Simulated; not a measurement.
# GaAs: Zr on a Ga site, part 2 of 3

What does Zr on a Ga site do to the electrons of GaAs? The defect is relaxed in a supercell and its densities are compared with the perfect crystal's.

DFT PBE, scalar-relativistic, plane waves, PAW.

### Step 3. Relaxing the defect cell

Atoms within 3.2 Å of the site are nudged at random by about 0.03 Å and given small starting moments, so that symmetry and spin can break.

input.yaml, as its differences from that of step 2:

```diff
@@ -6,3 +6,3 @@
   atoms:
-    - { symbol: Ga, position: [0.166659, 0.833325, 0.0] }
+    - { symbol: Zr, position: [0.1622528671, 0.8330744466, -0.0027035716], spin: 0.5 }
     - { symbol: Ga, position: [0.666659, 0.333325, 0.0] }
@@ -30,3 +30,3 @@
     - { symbol: Ga, position: [0.916659, 0.749993, 0.166667] }
-    - { symbol: As, position: [0.353675, 0.020341, 0.0] }
+    - { symbol: As, position: [0.3522548531, 0.0168731579, -1.9238e-06], spin: 0.5 }
     - { symbol: As, position: [0.853675, 0.520341, 0.0] }
@@ -42,5 +42,5 @@
     - { symbol: As, position: [0.187009, 0.353675, 0.166667] }
-    - { symbol: As, position: [0.270341, 0.603675, 0.0] }
+    - { symbol: As, position: [0.2699746968, 0.607084174, 0.0009422274], spin: 0.5 }
     - { symbol: As, position: [0.770341, 0.103675, 0.0] }
-    - { symbol: As, position: [0.937007, 0.770341, 0.833333] }
+    - { symbol: As, position: [0.9426940167, 0.7652353806, 0.8344761132], spin: 0.5 }
     - { symbol: As, position: [0.437007, 0.270341, 0.833333] }
@@ -53,3 +53,5 @@
     - { symbol: As, position: [0.603675, 0.437009, 0.166667] }
-    - { symbol: As, position: [0.103675, 0.937009, 0.166667] }
+    - { symbol: As, position: [0.1048455077, 0.9389291081, 0.167662047], spin: 0.5 }
+magnetization:
+  spin_polarized: true
 basis:
@@ -67,5 +69,10 @@
   stress: false
-  eigenvalues: true
+  eigenvalues: false
   bader: false
-  write_density: true
+  write_density: false
   volumetric_format: npy
+  populations: true
+relax:
+  adjacent_minimum: "off"
+  max_steps: 30
+  f_tol: 0.05
```

The run is started by

```bash
dft run input.yaml --threads 8 --pin off --max-ram 16384MiB --backend cpu --events-out ev --progress --plain --runs-dir out
```

What it wrote:

```text
settings of this run that can trade accuracy for cost: output.eigenvalues: false. Do not mix this run's numbers with those of runs without the same settings; the input reference describes each key
Warning: RAYON_NUM_THREADS=8 ignored (pool sized by the plan → 8); use --threads N
Engine: dft, x86_64-unknown-linux-gnu
Pseudopotentials: kind: paw
Pseudopotential: Zr, paw, valence charge 12, recommended cutoff 420 eV (normal), Zr.paw
Pseudopotential: Ga, paw, valence charge 13, recommended cutoff 420 eV (normal), Ga.paw
Pseudopotential: As, paw, valence charge 15, recommended cutoff 420 eV (normal), As.paw
Functional definition: PBE
  parameter kappa = 0.804
  parameter beta = 0.06672455060314922
  exchange = pbe_x(kappa = kappa, mu = beta*pi^2/3)
  correlation = pbe_c(beta = beta)
Crystal: 48 atoms, lattice volume = 1091.611 Å³
Basis set: ecut = 420 eV, 21217 PW (Γ), exchange–correlation on 128×128×192 points (8 copies of the dense FFT grid, shifted against one another)
Bands: 405, of which v1, the nominal top of the filled ones, is band 336 counted from 1 (335 counted from 0)
Symmetry: 1 space group operations
Space group: P1 (ITA 1), of the structure as read, at distance tolerance 1.0e-4 Å
Magnetic group: BNS 1.1 (UNI 1), of the structure as read, at distance tolerance 1.0e-4 Å
k-points: 8
Non-local potential: Zr, projectors of the file, l = 0: 3, l = 1: 2, l = 2: 2, l = 3: 2
Non-local potential: Ga, projectors of the file, l = 0: 2, l = 1: 2, l = 2: 3, l = 3: 1
Non-local potential: As, projectors of the file, l = 0: 2, l = 1: 2, l = 2: 3, l = 3: 1
PAW form: soft (Blöchl's): semilocal exchange-correlation on the pseudo side does not see the compensation charge
PAW one-centre angular grid: Zr, 590 points (default); XC on 64 Gauss nodes
PAW one-centre angular grid: Ga, 590 points (default); XC on 64 Gauss nodes
PAW one-centre angular grid: As, 590 points (default); XC on 64 Gauss nodes
Initial density: superposition of atomic densities (chi_scale 0.1, normalization cell, long waves kept (reshape's long-wave potential 0.22 eV rms))
Starting moments: Σ|m| = 2.5 μB on 5 of 48 sites
Initial wavefunctions: pseudopotential atomic-orbital guess
Functional: x = pbe(κ = 0.804, μ = 0.2195149727645171), c = pbe(β = 0.06672455060314922)
SCF iter   1: F=—  HF=-207751.838667 eV  |F-HF|=—  |Δ(HF+E_count)|=         —  Δρ=2.04e-2 (↑1.96e-2 ↓2.04e-2)  dr2=3.92e1  dr2_m=7.80e-2  M=1.000 μB ∫|m|=1.072 μB  β_m=0.30  ethr=3.10e-3  ⟨swp⟩=5.9  Hψ=24682  notcnv=0  defer=44
Mixer restart at iter 1: flushing history
preconditioner: auto → Kerker (q_TF=auto, 2.516 Å⁻¹)  [metal: Δε(μ)=0.038 eV  Ē_g=13.709 eV  σ=0.050 eV  W_gap=0.41  n_scr=300 (ndim 8)  ℏωp=23.1 eV  f_vac=0.013  D(μ)=7.70/eV (n_scr^D=32)]
spin=Collinear: Kerker preconditioning applied to the charge; magnetization (m = ρ↑ − ρ↓) channel mixes plain (no charge-response kernel on spin).
SCF iter   2: F=—  HF=-207754.057401 eV  |F-HF|=—  |Δ(HF+E_count)|=    2.22e0  Δρ=1.62e-2 (↑1.55e-2 ↓1.62e-2)  dr2=2.69e1  dr2_m=4.50e-2  M=1.000 μB ∫|m|=1.052 μB  β_m=0.65  ethr=3.10e-3  ⟨swp⟩=2.0  Hψ=7575  notcnv=0  defer=924
SCF iter   3: F=—  HF=-207754.935359 eV  |F-HF|=—  |Δ(HF+E_count)|=   8.78e-1  Δρ=5.09e-3 (↑5.02e-3 ↓5.09e-3)  dr2=4.35e0  dr2_m=9.53e-4  M=0.995 μB ∫|m|=1.063 μB  β_m=0.59  ethr=3.10e-3  ⟨swp⟩=2.9  Hψ=12028  notcnv=0  defer=990
SCF iter   4: F=—  HF=-207754.240324 eV  |F-HF|=—  |Δ(HF+E_count)|=   6.95e-1  Δρ=3.69e-3 (↑3.69e-3 ↓3.00e-3)  dr2=1.93e0  dr2_m=5.89e-3  M=0.765 μB ∫|m|=0.909 μB  β_m=0.80  ethr=6.49e-4  ⟨swp⟩=2.3  Hψ=10969  notcnv=0  defer=1000
SCF iter   5: F=—  HF=-207754.761589 eV  |F-HF|=—  |Δ(HF+E_count)|=   5.21e-1  Δρ=1.28e-3 (↑1.28e-3 ↓1.23e-3)  dr2=4.79e-1  dr2_m=2.10e-4  M=0.719 μB ∫|m|=0.810 μB  β_m=0.86  ethr=2.88e-4  ⟨swp⟩=3.0  Hψ=12041  notcnv=0  defer=1000
SCF iter   6: F=—  HF=-207754.758627 eV  |F-HF|=—  |Δ(HF+E_count)|=   2.96e-3  Δρ=8.82e-4 (↑8.82e-4 ↓7.78e-4)  dr2=1.82e-1  dr2_m=2.60e-4  M=0.683 μB ∫|m|=0.754 μB  β_m=0.74  ethr=7.13e-5  ⟨swp⟩=2.0  Hψ=12252  notcnv=0  defer=1000
SCF iter   7: F=—  HF=-207754.745595 eV  |F-HF|=—  |Δ(HF+E_count)|=         —  Δρ=6.92e-4 (↑6.92e-4 ↓5.36e-4)  dr2=9.18e-2  dr2_m=2.88e-4  M=0.681 μB ∫|m|=0.754 μB  β_m=0.74  ethr=2.71e-5  ⟨swp⟩=2.0  Hψ=8080  notcnv=0  defer=1000
SCF iter   8: F=—  HF=-207754.753354 eV  |F-HF|=—  |Δ(HF+E_count)|=   7.76e-3  Δρ=3.88e-4 (↑3.88e-4 ↓3.66e-4)  dr2=4.08e-2  dr2_m=3.66e-5  M=0.674 μB ∫|m|=0.746 μB  β_m=0.58  ethr=1.37e-5  ⟨swp⟩=2.0  Hψ=6994  notcnv=0  defer=1000
SCF iter   9: F=—  HF=-207754.753917 eV  |F-HF|=—  |Δ(HF+E_count)|=   5.63e-4  Δρ=2.18e-4 (↑2.18e-4 ↓1.70e-4)  dr2=8.77e-3  dr2_m=5.13e-5  M=0.646 μB ∫|m|=0.717 μB  β_m=0.89  ethr=6.08e-6  ⟨swp⟩=2.0  Hψ=7348  notcnv=0  defer=1000
SCF iter  10: F=—  HF=-207754.753894 eV  |F-HF|=—  |Δ(HF+E_count)|=   2.36e-5  Δρ=1.28e-4 (↑1.24e-4 ↓1.28e-4)  dr2=2.16e-3  dr2_m=5.35e-6  M=0.646 μB ∫|m|=0.711 μB  β_m=0.73  ethr=1.31e-6  ⟨swp⟩=2.0  Hψ=9877  notcnv=0  defer=1000
SCF iter  11: F=—  HF=-207754.753124 eV  |F-HF|=—  |Δ(HF+E_count)|=   7.70e-4  Δρ=1.23e-4 (↑1.23e-4 ↓6.58e-5)  dr2=1.39e-3  dr2_m=2.65e-5  M=0.643 μB ∫|m|=0.708 μB  β_m=0.78  ethr=3.22e-7  ⟨swp⟩=2.0  Hψ=11859  notcnv=0  defer=1000
SCF iter  12: F=—  HF=-207754.753487 eV  |F-HF|=—  |Δ(HF+E_count)|=   3.63e-4  Δρ=4.22e-5 (↑4.22e-5 ↓3.89e-5)  dr2=3.07e-4  dr2_m=1.80e-6  M=0.645 μB ∫|m|=0.710 μB  β_m=0.89  ethr=2.08e-7  ⟨swp⟩=2.0  Hψ=11859  notcnv=0  defer=1000
SCF iter  13: F=—  HF=-207754.753553 eV  |F-HF|=—  |Δ(HF+E_count)|=   6.62e-5  Δρ=2.99e-5 (↑2.99e-5 ↓2.64e-5)  dr2=5.83e-5  dr2_m=5.42e-7  M=0.644 μB ∫|m|=0.710 μB  β_m=0.72  ethr=4.57e-8  ⟨swp⟩=2.0  Hψ=10270  notcnv=0  defer=1000
SCF iter  14: F=-207754.753538 eV  HF=-207754.753544 eV  |F-HF|=5.70e-6  |Δ(HF+E_count)|=   9.00e-6  Δρ=1.50e-5 (↑1.48e-5 ↓1.50e-5)  dr2=1.82e-5  dr2_m=5.22e-8  M=0.644 μB ∫|m|=0.711 μB  ethr=8.69e-9  ⟨swp⟩=2.0  Hψ=19108  notcnv=0
SCF 1 converged in 14 iterations: F = -207754.753538 eV  dr2 = 1.82e-5
relax step   1: F+E_penalty+E_count = -207754.75353826 eV  Δ(F+E_penalty+E_count) = +0.000e0 eV  max|allowed force component| = 3.068e0 eV/Å  Δτ_max = 0.0000 Å  (14 SCF iters, dr2 threshold 6.25e-5 eV, accepted)
[... 18 lines left out ...]
relax step   2: F+E_penalty+E_count = -207755.46325696 eV  Δ(F+E_penalty+E_count) = -7.097e-1 eV  max|allowed force component| = 1.876e-1 eV/Å  Δτ_max = 0.1985 Å  (10 SCF iters, dr2 threshold 1.00e-4 eV, accepted)
[... 16 lines left out ...]
relax step   3: F+E_penalty+E_count = -207755.47746270 eV  Δ(F+E_penalty+E_count) = -1.421e-2 eV  max|allowed force component| = 7.903e-2 eV/Å  Δτ_max = 0.0539 Å  (13 SCF iters, accepted)
[... 17 lines left out ...]
relax step   4: F+E_penalty+E_count = -207755.47925734 eV  Δ(F+E_penalty+E_count) = -1.795e-3 eV  max|allowed force component| = 1.168e-2 eV/Å  Δτ_max = 0.0154 Å  (13 SCF iters, accepted)
SCF converged after 13 iterations
Magnetization: 0.6110 μB (335.8055 up, 335.1945 down)
Absolute magnetization: 0.6803 μB (∫|ρ↑−ρ↓|, with the PAW one-centre terms)
Spin contamination: 0.0183 ħ² per cell (⟨S²⟩ above its minimum at these occupations)
Per-site moments (μB) at R_I (Å): [(0.20892711879290693, 1.0648586737067989), (0.001577042388591331, 1.0109656640145306), (0.0038570309599078793, 1.0058522768295384), (0.0032077820074825087, 1.0067242816333593), (0.0010524907264769271, 1.0032996463046437), (0.006070828590343299, 1.0052718272749046), (0.0008920313819414468, 1.0076342784752532), (0.0009015809137524143, 1.0076220477452678), (0.001039104512003917, 1.003289879883497), (0.006076249289294051, 1.0054152447895224), (0.0031568511642280227, 1.0067951038642098), (0.003892643518617349, 1.005743136406136), (0.007326499273516687, 1.0078638361123635), (0.004527339766081798, 1.0085784762740178), (0.0034806581760415153, 1.0069633508189164), (0.002098068444081315, 1.0085189155074574), (0.0009424136096027884, 1.008383137967378), (0.0005503860764351811, 1.0084665174482057), (0.0011094699115461793, 1.0081912430023672), (0.0011048038431962543, 1.0082258138039348), (0.0009462811351718873, 1.0084473141087498), (0.00055382021081496, 1.0085403419221257), (0.0020563983854159085, 1.0085758240791318), (0.003417239370669667, 1.0070342817666555), (-0.003665257153978023, 1.0125796440625137), (0.00023799445568107542, 1.0136628135511332), (0.0020178248908904006, 1.0078638361123635), (0.0008304234289596929, 1.0069633508189164), (0.001785902611382657, 1.007136331786063), (0.0007311335506028787, 1.0081912430023672), (0.000145857462819147, 1.0085403419221257), (0.0001463963302264878, 1.0084665174482057), (0.0017599792313423806, 1.0070697993964064), (0.0007379518458039101, 1.0082258138039348), (0.0008172695495138183, 1.0070342817666555), (0.0020103560895776778, 1.0078638855862723), (-0.004426587226543421, 1.0119556485482768), (0.003724267461895473, 1.010127380810117), (-0.004115088765349397, 1.0104425099631837), (0.001766331838335791, 1.0054865815070488), (0.0013934181475812432, 1.0047315327798152), (0.001542569312800783, 1.0088272737964723), (0.001781947646609856, 1.0032996463046437), (0.0017826939076433512, 1.003289879883497), (0.0013996863434835587, 1.0046819757486833), (0.0015329546903845865, 1.0089188582376742), (0.0017370996354456728, 1.005539619794161), (-0.004109652007930816, 1.0103259299567282)]
Free energy (F): -207755.479257 eV
Harris-Foulkes:  -207755.479257 eV  (|F-HF|=2.55e-8)
Internal energy: -207755.465869 eV  (E = F + TS)
E sigma→0 (E₀):  -207755.472563 eV
Entropy (-TS):   -0.013389 eV (-0.279 meV/atom)
Fermi energy:    9.111399 eV
--- Per-component energies (eV) ---
  E_band       = -7543.381151
  E_kinetic    = 5488.768358
  E_local      = -93226.102553  (includes V_loc(G=0)·N_el)
  E_nonlocal   = -6244.663016
  E_hartree    = 46923.356530
  E_xc         = -3658.749549
  E_vxc        = -3436.309124  (∫ρ·V_xc dr)
  E_paw        = -92744.049555  (= ΣΔE_a)
  E_vpaw       = -3971.788534  (= ΣTr[D̂ρ^β])
  E_aug_tail   = -0.002717  (compensation charges beyond the density's cutoff)
  E_ewald      = -64294.023367
  E_smearing   = -0.013389  (= −TS)
  E_closure    = -0.000000  (closes the sum)
  Σ components = -207755.479257   (vs F -207755.479257, Δ=0.00e0)
--- Forces (eV/Å), atoms counted from 1 ---
  atom   1  Zr     0.01167863    -0.00103691     0.00496331
  atom   2  Ga    -0.00186964     0.00125598    -0.00768718
  atom   3  Ga     0.00323327     0.00485204    -0.00360113
  atom   4  Ga     0.00133550     0.00238962     0.00267592
  atom   5  Ga     0.00205789     0.00096799    -0.00265472
  atom   6  Ga     0.00030430    -0.00074857    -0.00006566
  atom   7  Ga     0.00356174     0.00294150     0.00110995
  atom   8  Ga    -0.00129032    -0.00456439     0.00148606
  atom   9  Ga     0.00000229    -0.00106561    -0.00242606
  atom  10  Ga    -0.00277229    -0.00309952     0.00006990
  atom  11  Ga    -0.00122383    -0.00285231     0.00135285
  atom  12  Ga    -0.00278612    -0.00408729    -0.00113664
  atom  13  Ga     0.00337944    -0.00253755     0.00621253
  atom  14  Ga    -0.00137946    -0.00048633    -0.00489484
  atom  15  Ga     0.00192256     0.00902837    -0.00075674
  atom  16  Ga    -0.00673293    -0.00580388    -0.00023754
  atom  17  Ga     0.00649119    -0.00004110     0.00610198
  atom  18  Ga    -0.00259314     0.00043920    -0.00336354
  atom  19  Ga     0.00269448     0.00432361     0.00254554
  atom  20  Ga    -0.00038197    -0.00455976    -0.00049781
  atom  21  Ga     0.00285386    -0.00384042     0.00310816
  atom  22  Ga    -0.00169746     0.00181306    -0.00335051
  atom  23  Ga     0.00156652     0.00634711    -0.00116785
  atom  24  Ga    -0.00857984    -0.00460423    -0.00405920
  atom  25  As     0.00016503     0.00264937    -0.00643082
  atom  26  As    -0.00163844     0.00219587     0.00637155
  atom  27  As     0.00139060     0.00182247     0.00172839
  atom  28  As    -0.00270398    -0.00485843    -0.00386449
  atom  29  As    -0.00085046    -0.00389506     0.00374734
  atom  30  As    -0.00018201     0.00004565    -0.00226111
  atom  31  As    -0.00183023    -0.00209470    -0.00092029
  atom  32  As     0.00177054     0.00258886    -0.00105688
  atom  33  As     0.00323551    -0.00128811     0.00158230
  atom  34  As    -0.00078414    -0.00014731    -0.00126052
  atom  35  As     0.00203055     0.00522642    -0.00192608
  atom  36  As    -0.00271166    -0.00135790    -0.00060452
  atom  37  As    -0.00591691    -0.00006573    -0.00261581
  atom  38  As     0.00537706    -0.00390992     0.00879229
  atom  39  As    -0.00883593    -0.00272274    -0.00250766
  atom  40  As     0.00225235    -0.00140161     0.00338624
  atom  41  As    -0.00376614    -0.00102715    -0.00182894
  atom  42  As    -0.00355419    -0.00455103     0.00378255
  atom  43  As     0.00151902     0.00318948     0.00093615
  atom  44  As    -0.00277140     0.00014539     0.00260161
  atom  45  As     0.00029864     0.00359922     0.00066286
  atom  46  As     0.00522528     0.00706587     0.00385981
  atom  47  As     0.00154015    -0.00228304     0.00147500
  atom  48  As     0.00096673     0.00604457    -0.00738278
  max |Σ_I F_I| component: 7.03e-6 eV/Å
--- Relaxed structure (4 steps of the walk, 4 accepted, 0 SCFs on fresh bases) ---
  F+E_penalty+E_count = -207755.47925734 eV   max|allowed force component| = 1.168e-2 eV/Å
  atoms:
    - { symbol: Zr, position: [0.1602336204061232, 0.8309118146791232, 0.00013212402117832034] }
    - { symbol: Ga, position: [0.669093560117643, 0.3347150204633999, -2.05317773241398e-6] }
    - { symbol: Ga, position: [0.8299435149310126, 1.0019709402968577, 0.8306079391553995] }
    - { symbol: Ga, position: [0.33434608682439587, 0.4971237544448119, 0.8306147864411041] }
    - { symbol: Ga, position: [0.5005078046496494, 0.16660634888612919, 0.66611832341581] }
    - { symbol: Ga, position: [0.9989217418469998, 0.6637884993190103, 0.6613130031593561] }
    - { symbol: Ga, position: [0.1673387609497493, 0.33361351816282886, 0.5000804483467711] }
    - { symbol: Ga, position: [0.6672645463579898, 0.8335459470736664, 0.49994764432930017] }
    - { symbol: Ga, position: [0.8343948247315963, 0.500616530929165, 0.33392371233950896] }
    - { symbol: Ga, position: [0.3376206699841316, 1.002533724378516, 0.33868972491732274] }
    - { symbol: Ga, position: [0.5036475386884706, 0.6665682705611518, 0.16934767437592008] }
    - { symbol: Ga, position: [0.9992343226279792, 0.17162306746792422, 0.16945824596801745] }
    - { symbol: Ga, position: [0.08276971536976199, 0.4109479728689305, -1.9762369481188258e-5] }
    - { symbol: Ga, position: [0.5877434184458996, 0.9176258388636716, 2.6380283863342013e-6] }
    - { symbol: Ga, position: [0.7444617730923561, 0.5795386729476063, 0.8308184870764227] }
    - { symbol: Ga, position: [0.25060880929886664, 0.08480204433578345, 0.831331077000568] }
    - { symbol: Ga, position: [0.4159167832873932, 0.749800066694349, 0.6661744809199773] }
    - { symbol: Ga, position: [0.9167824848892109, 0.24962935577953999, 0.6658143088499181] }
    - { symbol: Ga, position: [0.08342863229892175, 0.9170931973223424, 0.5004359684486763] }
    - { symbol: Ga, position: [0.582978444025217, 0.4166887031256713, 0.49955892214511954] }
    - { symbol: Ga, position: [0.7497846111880992, 0.08364913325145529, 0.3338355726115987] }
    - { symbol: Ga, position: [0.25095886272331636, 0.5838629064265267, 0.3341793596590506] }
    - { symbol: Ga, position: [0.4193423212102118, 0.2535837104037371, 0.1686810166262516] }
    - { symbol: Ga, position: [0.9137436231803076, 0.7488433514600384, 0.16914117444594817] }
    - { symbol: As, position: [0.35980942388973414, 0.025711793486187434, 4.0947348945080675e-5] }
    - { symbol: As, position: [0.8563208998282376, 0.5225983697667924, 1.1304220990285274e-5] }
    - { symbol: As, position: [0.01990150263945245, 0.1852058548002154, 0.831498272421497] }
    - { symbol: As, position: [0.5189024766127851, 0.6879646088568481, 0.8333455642042452] }
    - { symbol: As, position: [0.6865993208095005, 0.35141090553856735, 0.6649751253119424] }
    - { symbol: As, position: [0.18710992517096783, 0.853720554516369, 0.6663973604488597] }
    - { symbol: As, position: [0.3540008574051306, 0.5202040398907737, 0.5001347763932017] }
    - { symbol: As, position: [0.8538755908649895, 0.020048913219681636, 0.4998588133125031] }
    - { symbol: As, position: [0.021605968135702147, 0.6864982559665254, 0.3349550112753059] }
    - { symbol: As, position: [0.5207355484665563, 0.18735445606401643, 0.3335917119918442] }
    - { symbol: As, position: [0.6855818754658268, 0.8546142598246266, 0.16665616447737677] }
    - { symbol: As, position: [0.18844794025951625, 0.35377631168098894, 0.16849569734761483] }
    - { symbol: As, position: [0.27537456614444256, 0.5913676937739505, -5.616860266385859e-5] }
    - { symbol: As, position: [0.7731810607256338, 0.10490831605124395, -1.048403681350174e-5] }
    - { symbol: As, position: [0.9224132912782761, 0.7649841865701811, 0.82166979447281] }
    - { symbol: As, position: [0.43981951768967287, 0.2700505717913895, 0.8327759339147939] }
    - { symbol: As, position: [0.600943948890329, 0.9367201186323417, 0.664767420930795] }
    - { symbol: As, position: [0.10325424235684783, 0.43621828117666717, 0.6659473694053802] }
    - { symbol: As, position: [0.27044495923948453, 0.10517607455420964, 0.5024100963960078] }
    - { symbol: As, position: [0.7680406011227601, 0.6027872199713036, 0.49763945417545974] }
    - { symbol: As, position: [0.936139864986566, 0.27208591099806567, 0.33531602636064756] }
    - { symbol: As, position: [0.43730943772539355, 0.7703427910125991, 0.33408156821454843] }
    - { symbol: As, position: [0.607079657042372, 0.4373826920796345, 0.1672245739953811] }
    - { symbol: As, position: [0.10070599352451598, 0.943690696834585, 0.17846374148493405] }
--- Löwdin populations: 48 sites ---
  site symbol       q [e]    m [muB]
     0     Zr     11.2498     0.4116
     1     Ga     12.9426     0.0038
     2     Ga     12.9548     0.0101
     3     Ga     12.9519     0.0085
     4     Ga     12.9498     0.0043
     5     Ga     12.9578     0.0141
     6     Ga     12.9427     0.0025
     7     Ga     12.9427     0.0025
     8     Ga     12.9497     0.0042
     9     Ga     12.9580     0.0141
    10     Ga     12.9519     0.0084
    11     Ga     12.9548     0.0102
    12     Ga     12.9535     0.0154
    13     Ga     12.9462     0.0115
    14     Ga     12.9496     0.0086
    15     Ga     12.9464     0.0059
    16     Ga     12.9428     0.0031
    17     Ga     12.9429     0.0031
    18     Ga     12.9426     0.0035
    19     Ga     12.9426     0.0035
    20     Ga     12.9428     0.0031
    21     Ga     12.9429     0.0031
    22     Ga     12.9464     0.0058
    23     Ga     12.9497     0.0085
    24     As     15.1537    -0.0091
    25     As     15.0299     0.0005
    26     As     15.0159     0.0040
    27     As     15.0155     0.0018
    28     As     15.0167     0.0040
    29     As     15.0164     0.0012
    30     As     15.0171     0.0005
    31     As     15.0171     0.0005
    32     As     15.0166     0.0039
    33     As     15.0165     0.0012
    34     As     15.0155     0.0018
    35     As     15.0159     0.0040
    36     As     15.1461    -0.0114
    37     As     15.0194     0.0082
    38     As     15.1490    -0.0106
    39     As     15.0087     0.0040
    40     As     15.0094     0.0033
    41     As     15.0177     0.0035
    42     As     15.0091     0.0039
    43     As     15.0091     0.0039
    44     As     15.0093     0.0033
    45     As     15.0177     0.0034
    46     As     15.0087     0.0039
    47     As     15.1490    -0.0106
  spilling = 0.001558 (of n_electrons = 671.000000)
settings of this run that can trade accuracy for cost: output.eigenvalues: false. Do not mix this run's numbers with those of runs without the same settings; the input reference describes each key
```

Wall time 2.8 min (8 threads of AMD EPYC 9R45 (Zen 5), shared host); peak memory 12 GiB.

```csv
step,energy from step 1 (eV),largest force component (eV/Å)
1,0.000,3.068
2,-0.710,0.188
3,-0.724,0.079
4,-0.726,0.012
```

(Part 2 of 3 ends here.)
